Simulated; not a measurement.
## Molecular dynamics of Sc4Sn4Rh8CO

Input file:

```yaml
accuracy: low
crystal:
  lattice:
    - [6.417866, 0.0, 0.0]
    - [0.0, 6.417866, 0.0]
    - [0.0, 0.0, 17.813399]
  atoms:
    - { symbol: Sc, position: [0.0, 0.0, 0.0561375] }
    - { symbol: Sn, position: [0.5, 0.0, 0.0561375] }
    - { symbol: Rh, position: [0.25, 0.25, 0.3263498] }
    - { symbol: Rh, position: [0.25, 0.75, 0.3263498] }
    - { symbol: Sc, position: [0.0, 0.5, 0.236279] }
    - { symbol: Sn, position: [0.5, 0.5, 0.236279] }
    - { symbol: Rh, position: [0.25, 0.75, 0.1462083] }
    - { symbol: Rh, position: [0.25, 0.25, 0.1462083] }
    - { symbol: Sc, position: [0.5, 0.0, 0.236279] }
    - { symbol: Sn, position: [0.0, 0.0, 0.236279] }
    - { symbol: Rh, position: [0.75, 0.25, 0.1462083] }
    - { symbol: Rh, position: [0.75, 0.75, 0.1462083] }
    - { symbol: Sc, position: [0.5, 0.5, 0.0561375] }
    - { symbol: Sn, position: [0.0, 0.5, 0.0561375] }
    - { symbol: Rh, position: [0.75, 0.75, 0.3263498] }
    - { symbol: Rh, position: [0.75, 0.25, 0.3263498] }
    - { symbol: C, position: [0.2371826, 0.7482365, 0.5763993] }
    - { symbol: O, position: [0.2371826, 0.7482365, 0.6415188] }
basis:
  ecutwfc: 420.0
kpoints:
  mp_grid: { grid: [2, 2, 1] }
hamiltonian:
  xc: pbe
scf:
  occupations: { method: fermi_dirac, width: 0.1 }
  lower_state_search: "off"
md:
  timestep: 1
  n_steps: 200
  ensemble: nve
  initial_velocities: zero
  seed: 661520
  initial_site_velocities:
    - { site: 16, velocity: [0.0, 0.0, -0.0083] }
    - { site: 17, velocity: [0.0, 0.0, -0.0083] }
  constraints: [{ sites: [0, 1, 12, 13] }]
```

Launched with:

```bash
$ dft run input.yaml --threads 2 --pin off --max-ram 5120MiB --backend cpu --events-out ev --progress --plain --runs-dir out
```

It starts from an unrelaxed structure (largest force component 2.51 eV/Å).

Output, in part (step lines):

```
md step     0: t =     0.00 fs  T =    55.3 K  F+E_penalty+E_count = -84684.11725968 eV  E_kin = 0.099995 eV  conserved = -84684.01726474 eV  (11 SCF iters)
md step     1: t =     1.00 fs  T =    58.0 K  F+E_penalty+E_count = -84684.12230087 eV  E_kin = 0.104892 eV  conserved = -84684.01740893 eV  (7 SCF iters)
md step     2: t =     2.00 fs  T =    64.7 K  F+E_penalty+E_count = -84684.13495185 eV  E_kin = 0.117170 eV  conserved = -84684.01778157 eV  (6 SCF iters)
md step     3: t =     3.00 fs  T =    72.5 K  F+E_penalty+E_count = -84684.14945441 eV  E_kin = 0.131243 eV  conserved = -84684.01821134 eV  (6 SCF iters)
md step     4: t =     4.00 fs  T =    77.8 K  F+E_penalty+E_count = -84684.15929860 eV  E_kin = 0.140840 eV  conserved = -84684.01845909 eV  (7 SCF iters)
md step     5: t =     5.00 fs  T =    78.8 K  F+E_penalty+E_count = -84684.16092210 eV  E_kin = 0.142586 eV  conserved = -84684.01833652 eV  (5 SCF iters)
md step     6: t =     6.00 fs  T =    76.6 K  F+E_penalty+E_count = -84684.15647744 eV  E_kin = 0.138609 eV  conserved = -84684.01786859 eV  (5 SCF iters)
md step     7: t =     7.00 fs  T =    75.1 K  F+E_penalty+E_count = -84684.15326657 eV  E_kin = 0.135909 eV  conserved = -84684.01735769 eV  (3 SCF iters)
[... lines left out ...]
md step   199: t =   199.00 fs  T =  1033.8 K  F+E_penalty+E_count = -84685.88849570 eV  E_kin = 1.870810 eV  conserved = -84684.01768580 eV  (4 SCF iters)
md step   200: t =   200.00 fs  T =  1071.0 K  F+E_penalty+E_count = -84685.95631462 eV  E_kin = 1.938167 eV  conserved = -84684.01814764 eV  (8 SCF iters)
```

The steps, from the saved trajectory:

```csv
time (fs),T (K),potential energy less start (eV),conserved less start (meV/atom)
0,55,0.000,0.00
6,77,-0.039,-0.03
12,121,-0.119,-0.07
18,164,-0.197,-0.04
24,205,-0.271,0.00
30,247,-0.348,-0.02
36,278,-0.404,-0.07
42,270,-0.389,-0.07
48,229,-0.315,-0.01
54,186,-0.236,-0.01
60,149,-0.170,-0.05
66,112,-0.104,-0.06
72,81,-0.046,-0.02
78,75,-0.036,0.00
84,108,-0.096,-0.05
90,154,-0.179,-0.07
96,193,-0.250,-0.03
102,232,-0.319,0.00
108,270,-0.389,-0.03
114,289,-0.425,-0.07
120,270,-0.389,-0.06
126,225,-0.307,-0.01
132,187,-0.238,-0.02
138,159,-0.189,-0.06
144,137,-0.149,-0.04
150,135,-0.144,0.00
156,175,-0.216,-0.01
162,252,-0.357,-0.06
168,334,-0.505,-0.06
174,418,-0.656,-0.01
180,526,-0.853,-0.02
186,656,-1.088,-0.05
192,802,-1.351,-0.02
198,999,-1.708,-0.02
```

The run went to its last step. The conserved energy stayed within 0.075 meV per atom of its start (net change -0.049 meV per atom), so the integration is sound. A run of 0.2 ps of so small a system gives no equilibrium averages. Limits of this set-up: coarse k mesh, slab without dipole correction, no dispersion correction for a molecule that may bind weakly, a typed lattice constant that wasn't relaxed here, low accuracy level.

Mean squared displacements from the first frame to the last: Sc 0.03 Å², Sn 0.00 Å², Rh 0.00 Å², C 5.49 Å², O 5.58 Å².

Last frame:

```xyz
18
Lattice="6.4179 0.0000 0.0000 0.0000 6.4179 0.0000 0.0000 0.0000 17.8134" Properties=species:S:1:pos:R:3
Sc 0.000 0.000 1.000
Sn 3.209 0.000 1.000
Rh 1.605 1.605 5.728
Rh 1.601 4.812 5.859
Sc -0.015 3.194 4.465
Sn 3.212 3.206 4.263
Rh 1.604 4.814 2.664
Rh 1.604 1.605 2.569
Sc 3.224 0.015 4.465
Sn -0.003 0.003 4.263
Rh 4.813 1.604 2.554
Rh 4.814 4.814 2.569
Sc 3.209 3.209 1.000
Sn 0.000 3.209 1.000
Rh 4.813 4.813 5.728
Rh 4.813 1.605 5.732
C 1.563 4.806 7.925
O 1.525 4.803 9.065
```

The run took 39 min on 2 threads of AMD EPYC 7R43 64-Core Processor (Zen 3), with other jobs on the host, peak memory 2 GiB.
